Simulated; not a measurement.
# ZrH2 (quintet): correlated methods under varied settings at angle H2–Zr1–H3 = 125.8°, part 2 of 2

Gaussian basis; the settings change from run to run. The steps go on from the part before.

## Step 3: BCCD on UHF/def2-SVP

Input file in.yaml:

```yaml
crystal:
  periodic: [false, false, false]
  atoms:
    - {symbol: Zr, position_ang: [-0.019391, 0.000000, 0.000000]}
    - {symbol: H, position_ang: [0.877486, 0.000000, -1.752651]}
    - {symbol: H, position_ang: [0.877486, 0.000000, 1.752651]}
basis:
  gaussian: {orbitals: def2-SVP}
magnetization: {spin_polarized: true, initial_magnetization: 4}
correlation: {method: bccd, electrons: outside_noble_gas}
```

Started as:

```console
$ dft run in.yaml --threads 1 --pin off --events-out ev --progress --plain --max-ram 2393MiB
```

The program printed:

```text
Functional definition: HF
  name "HF"
  cite "Fock, Z. Phys. 61, 126 (1930) doi:10.1007/BF01340294"
  parent pbe
  exchange = exact_x
  correlation = 0
436 factors; integrals over basis functions are off by at most 9.9e-4 eV
mean field evaluation 1: about -1290.8203 eV, gradient 7.2e0 eV
mean field evaluation 2: about -1290.8281 eV, gradient 7.2e0 eV
mean field evaluation 4: about -1291.6225 eV, gradient 1.1e0 eV
mean field evaluation 8: about -1291.6719 eV, gradient 1.9e-1 eV
mean field evaluation 16: about -1291.6753 eV, gradient 4.8e-3 eV
mean field evaluation 32: about -1292.1102 eV, gradient 1.6e-1 eV
mean field evaluation 64: about -1290.8203 eV, gradient 7.2e0 eV
mean field evaluation 96: about -1290.3138 eV, gradient 8.8e0 eV
mean field evaluation 128: about -1290.5827 eV, gradient 2.7e-1 eV
mean field evaluation 160: about -1292.1132 eV, gradient 1.9e-1 eV
mean field evaluation 192: about -1291.9853 eV, gradient 1.4e0 eV
mean field evaluation 224: about -1290.7259 eV, gradient 9.5e-1 eV
mean field evaluation 256: about -1292.0569 eV, gradient 2.4e-1 eV
mean field evaluation 288: about -1291.9301 eV, gradient 2.1e-1 eV
mean field evaluation 320: about -1291.5605 eV, gradient 6.1e-1 eV
mean field evaluation 352: about -1292.1136 eV, gradient 4.7e-6 eV
mean field evaluation 384: about -1291.7527 eV, gradient 2.9e-1 eV
mean field evaluation 416: about -1291.3783 eV, gradient 3.6e0 eV
mean field evaluation 448: about -1291.9314 eV, gradient 3.6e-2 eV
mean field evaluation 480: about -1292.1136 eV, gradient 2.8e-3 eV
mean field evaluation 512: about -1292.0706 eV, gradient 3.2e-1 eV
mean field evaluation 544: about -1291.7428 eV, gradient 2.3e-1 eV
mean field evaluation 576: about -1291.7061 eV, gradient 3.9e-2 eV
mean field evaluation 608: about -1290.9239 eV, gradient 1.1e0 eV
mean field evaluation 640: about -1290.7799 eV, gradient 3.0e0 eV
mean field evaluation 672: about -1291.3512 eV, gradient 1.0e0 eV
mean field evaluation 704: about -1291.1743 eV, gradient 3.7e-2 eV
mean field evaluation 736: about -1289.9322 eV, gradient 6.6e0 eV
mean field evaluation 768: about -1289.8516 eV, gradient 7.1e-3 eV
mean field evaluation 800: about -1290.2438 eV, gradient 4.8e-1 eV
mean field evaluation 832: about -1290.0864 eV, gradient 2.0e-4 eV
mean field evaluation 864: about -1291.5809 eV, gradient 1.5e-2 eV
mean field evaluation 896: about -1291.0738 eV, gradient 4.4e-1 eV
mean field evaluation 928: about -1290.6824 eV, gradient 8.9e-1 eV
mean field evaluation 960: about -1290.7019 eV, gradient 6.9e-3 eV
mean field evaluation 992: about -1290.7100 eV, gradient 5.8e-3 eV
mean field evaluation 1024: about -1290.3041 eV, gradient 1.3e-3 eV
mean field evaluation 1056: about -1290.4965 eV, gradient 1.2e0 eV
mean field evaluation 1088: about -1290.7099 eV, gradient 2.1e-1 eV
mean field evaluation 1120: about -1289.7642 eV, gradient 1.6e-1 eV
mean field evaluation 1152: about -1289.9625 eV, gradient 3.5e0 eV
mean field evaluation 1184: about -1289.9183 eV, gradient 1.6e-3 eV
mean field evaluation 1216: about -1289.7367 eV, gradient 1.2e-3 eV
mean field evaluation 1248: about -1290.0858 eV, gradient 3.2e-2 eV
mean field evaluation 1280: about -1289.7234 eV, gradient 2.2e-1 eV
mean field evaluation 1312: about -1291.1741 eV, gradient 2.0e-4 eV
mean field evaluation 1344: about -1289.9183 eV, gradient 7.0e-4 eV
mean field -1292.11358299 eV, -47.4842983488 hartree, gradient 4.7e-6 eV, S^2 6.008672; 54 other end points of the search recorded, 0 dependent functions left out
determinant -1292.11358299 eV, -47.4842983488 hartree, with singles and doubles -1293.83420201 eV, -47.5475299315 hartree
determinant -1291.93164361 eV, -47.4776121998 hartree, with singles and doubles -1293.68870893 eV, -47.5421831594 hartree
determinant -1291.72898143 eV, -47.4701645024 hartree, with singles and doubles -1293.50172776 eV, -47.5353117284 hartree
determinant -1291.70443932 eV, -47.4692625961 hartree, with singles and doubles -1293.34748575 eV, -47.5296434387 hartree
determinant -1291.67529783 eV, -47.4681916662 hartree, with singles and doubles -1293.88461308 eV, -47.5493825043 hartree
determinant -1291.58096120 eV, -47.4647248592 hartree, with singles and doubles -1293.77894086 eV, -47.5454991218 hartree
determinant -1291.49079875 eV, -47.4614114503 hartree, with singles and doubles -1293.14720939 eV, -47.5222834183 hartree
determinant -1291.36504431 eV, -47.4567900598 hartree, with singles and doubles -1293.57866626 eV, -47.5381391659 hartree
determinant -1291.21987652 eV, -47.4514552419 hartree, with singles and doubles -1292.94289540 eV, -47.5147750177 hartree
determinant -1291.17413844 eV, -47.4497743984 hartree, with singles and doubles -1292.81654695 eV, -47.5101317981 hartree
determinant -1291.08977327 eV, -47.4466740355 hartree, with singles and doubles -1293.33877921 eV, -47.5293234796 hartree
determinant -1290.95466515 eV, -47.4417089038 hartree, with singles and doubles -1293.21413254 eV, -47.5247427988 hartree
determinant -1290.75656219 eV, -47.4344287544 hartree, with singles and doubles -1293.09656670 eV, -47.5204223339 hartree
determinant -1290.71003088 eV, -47.4327187601 hartree, with singles and doubles -1292.80190827 eV, -47.5095938363 hartree
determinant -1290.70195099 eV, -47.4324218295 hartree, with singles and doubles -1293.05817569 eV, -47.5190114904 hartree
determinant -1290.68579992 eV, -47.4318282887 hartree, with singles and doubles -1292.78509566 eV, -47.5089759841 hartree
determinant -1290.61095546 eV, -47.4290778055 hartree, with singles and doubles -1292.94423567 eV, -47.5148242717 hartree
determinant -1290.58417467 eV, -47.4280936298 hartree, with singles and doubles -1292.87149307 eV, -47.5121510305 hartree
determinant -1290.56756719 eV, -47.4274833162 hartree, with singles and doubles -1292.87598300 eV, -47.5123160323 hartree
determinant -1290.32746486 eV, -47.4186597182 hartree, with singles and doubles -1292.03009714 eV, -47.4812303003 hartree
determinant -1290.30410444 eV, -47.4178012387 hartree, with singles and doubles -1292.65334140 eV, -47.5041341045 hartree
determinant -1290.08871023 eV, -47.4098856475 hartree, with singles and doubles -1292.47835293 eV, -47.4977033970 hartree
determinant -1290.08644050 eV, -47.4098022364 hartree, with singles and doubles -1291.65017493 eV, -47.4672684168 hartree
determinant -1290.08584572 eV, -47.4097803788 hartree, with singles and doubles -1292.39031837 eV, -47.4944681865 hartree
determinant -1289.94842812 eV, -47.4047303751 hartree, with singles and doubles -1292.34144253 eV, -47.4926720326 hartree
determinant -1289.91826694 eV, -47.4036219721 hartree, with singles and doubles -1292.28340236 eV, -47.4905390957 hartree
determinant -1289.85158279 eV, -47.4011713747 hartree, with singles and doubles -1291.47830302 eV, -47.4609522407 hartree
determinant -1289.77894871 eV, -47.3985021217 hartree, with singles and doubles -1292.30018066 eV, -47.4911556867 hartree
determinant -1289.75659185 eV, -47.3976805221 hartree, with singles and doubles -1291.95449552 eV, -47.4784519922 hartree
determinant -1289.73666479 eV, -47.3969482160 hartree, with singles and doubles -1291.93597451 eV, -47.4777713576 hartree
determinant -1289.59437891 eV, -47.3917193064 hartree, with singles and doubles -1292.06208296 eV, -47.4824057577 hartree
determinant -1289.21520357 eV, -47.3777848697 hartree, with singles and doubles -1290.96172964 eV, -47.4419685189 hartree
determinant -1292.11358299 eV, -47.4842983488 hartree, with singles and doubles -1293.84983485 eV, -47.5481044280 hartree
determinant -1291.93164361 eV, -47.4776121998 hartree, with singles and doubles -1293.71919206 eV, -47.5433033938 hartree
determinant -1291.72898143 eV, -47.4701645024 hartree, with singles and doubles -1293.52810897 eV, -47.5362812200 hartree
determinant -1291.70443932 eV, -47.4692625961 hartree, with singles and doubles -1293.35667072 eV, -47.5299809805 hartree
determinant -1291.67529783 eV, -47.4681916662 hartree, with singles and doubles -1293.90415863 eV, -47.5501007899 hartree
determinant -1291.58096120 eV, -47.4647248592 hartree, with singles and doubles -1293.79922000 eV, -47.5462443666 hartree
determinant -1291.36504431 eV, -47.4567900598 hartree, with singles and doubles -1293.60240445 eV, -47.5390115282 hartree
determinant -1291.08977327 eV, -47.4466740355 hartree, with singles and doubles -1293.36683621 eV, -47.5303545554 hartree
4 core orbitals not correlated: weight in the atoms' cores, before any rotation towards them, 0.998 or more for the frozen orbitals, at most 0.002 for the correlated occupied ones
reference -1291.67529783 eV, -47.4681916662 hartree; 5, 1 occupied and 32, 36 virtual orbitals, 436 factors
second order -1.57499771 eV of doubles, -0.00000000 eV of singles
cycle   1  -2.23048547 eV  change   -1.6e-3 eV  update   7.5e-3
cycle   2  -2.21690910 eV  change    1.4e-2 eV  update   3.1e-3
cycle   3  -2.21562861 eV  change    1.3e-3 eV  update   1.2e-3
cycle   4  -2.21659863 eV  change   -9.7e-4 eV  update   6.5e-4
cycle   5  -2.21711170 eV  change   -5.1e-4 eV  update   3.6e-4
cycle   6  -2.21731248 eV  change   -2.0e-4 eV  update   2.2e-4
cycle   7  -2.21735613 eV  change   -4.4e-5 eV  update   1.4e-4
cycle   8  -2.21738253 eV  change   -2.6e-5 eV  update   8.0e-5
cycle   9  -2.21738587 eV  change   -3.3e-6 eV  update   4.5e-5
cycle  10  -2.21737617 eV  change    9.7e-6 eV  update   3.2e-5
cycle  11  -2.21737442 eV  change    1.7e-6 eV  update   2.5e-5
cycle  12  -2.21737829 eV  change   -3.9e-6 eV  update   1.8e-5
cycle  13  -2.21737866 eV  change   -3.7e-7 eV  update   1.2e-5
cycle  14  -2.21737885 eV  change   -1.9e-7 eV  update   7.4e-6
cycle  15  -2.21737941 eV  change   -5.6e-7 eV  update   4.7e-6
cycle  16  -2.21737932 eV  change    9.5e-8 eV  update   2.9e-6
cycle  17  -2.21737941 eV  change   -9.0e-8 eV  update   1.7e-6
WARN: these amplitudes may be one of several solutions (largest doubles amplitude 0.10, level shift 4.98 eV)
Total energy: -1293.89267724 eV, -47.5496788565 hartree
```

It took 10 s on 1 thread of Intel Xeon 6975P-C, shared host.

From the report: ⟨S²⟩ of the determinant 6.058 (pure quintet: 6.00); correlation -2.2174 eV; largest double amplitude 0.10. The report flags that the cluster equations may have other roots.

## Step 4: MP2 on UHF/def2-SVP

in.yaml: that of step 3 with these lines changed.

```diff
@@ -9,2 +9,4 @@
 magnetization: {spin_polarized: true, initial_magnetization: 4}
-correlation: {method: bccd, electrons: outside_noble_gas}
+correlation: {method: mp2, electrons: outside_noble_gas}
+scf: {lower_state_search: off}
+output: {forces: true}
```

Same command.

The program printed:

```text
Functional definition: HF
  name "HF"
  cite "Fock, Z. Phys. 61, 126 (1930) doi:10.1007/BF01340294"
  parent pbe
  exchange = exact_x
  correlation = 0
these checks for a lower state are left out or cut short: starts, cluster_reference, orbital_swaps, neighbouring_geometries, increment
436 factors; integrals over basis functions are off by at most 9.9e-4 eV
mean field evaluation 1: about -1290.8203 eV, gradient 7.2e0 eV
mean field evaluation 2: about -1290.8281 eV, gradient 7.2e0 eV
mean field evaluation 4: about -1291.6225 eV, gradient 1.1e0 eV
mean field evaluation 8: about -1291.6719 eV, gradient 1.9e-1 eV
mean field evaluation 16: about -1291.6753 eV, gradient 4.8e-3 eV
mean field evaluation 32: about -1292.1102 eV, gradient 1.6e-1 eV
mean field -1292.11358299 eV, -47.4842983488 hartree, gradient 4.7e-6 eV, S^2 6.008672; 1 other end points of the search recorded, 0 dependent functions left out
4 core orbitals not correlated: weight in the atoms' cores, before any rotation towards them, 0.997 or more for the frozen orbitals, at most 0.003 for the correlated occupied ones
reference -1292.11358299 eV, -47.4842983488 hartree; 5, 1 occupied and 32, 36 virtual orbitals, 436 factors
second order -1.26555764 eV of doubles, -0.00000000 eV of singles
the calculation of the forces begins
WARN: the results are in doubt because the forces break the atoms' symmetry
Total energy: -1293.37914063 eV, -47.5308067344 hartree
Atom 0 at    -0.019391     0.000000     0.000000 Å, force    -0.113026    -0.000000    -1.657995 eV/Å
Atom 1 at     0.877486     0.000000    -1.752651 Å, force    -0.367707     0.000000     0.548633 eV/Å
Atom 2 at     0.877486     0.000000     1.752651 Å, force     0.480733     0.000000     1.109362 eV/Å
Dipole moment:    -0.203663     0.000000     0.844083 e Å
In doubt: the forces break the atoms' symmetry
Checks for a lower state left out: starts, cluster_reference, orbital_swaps, neighbouring_geometries, increment
```

Wall time 0.45 s (1 thread of Intel Xeon 6975P-C, shared host).

From the report: ⟨S²⟩ of the determinant 6.009 (pure quintet: 6.00). Mind the lines of doubt at the end of the log.

## Step 5: All runs side by side

Where basis and cores are those of an earlier FCI/def2-SVP run (-1293.9628 eV), and the state is the same kind, the miss against it is given. † marks a result that the program doubts.

```csv
level,correlated,functions,energy (eV),from FCI (meV),time
CCSDT(Q) on ROHF/def2-SVP †,outside noble gas,41,-1293.9665,-3.7,73 s
BCCD on UHF/def2-SVP †,outside noble gas,41,-1293.8927,70.1,10 s
MP2 on UHF/def2-SVP †,outside noble gas,41,-1293.3791,583.7,0.45 s
```

## Step 6: What came out

This closing draws on all 2 parts.

```
quantity                              value
    runs                                  3
quickest      MP2 on UHF/def2-SVP †, 0.45 s
 slowest  CCSDT(Q) on ROHF/def2-SVP †, 73 s
```

Total energies in different bases, with other cores or another treatment of relativity can't be set against each other. CCSDT(Q) on ROHF/def2-SVP † took 161 times as long as MP2 on UHF/def2-SVP †; the jobs differ in more than the method. Among the correlated runs with a miss given, it spans -4 to +584 meV.
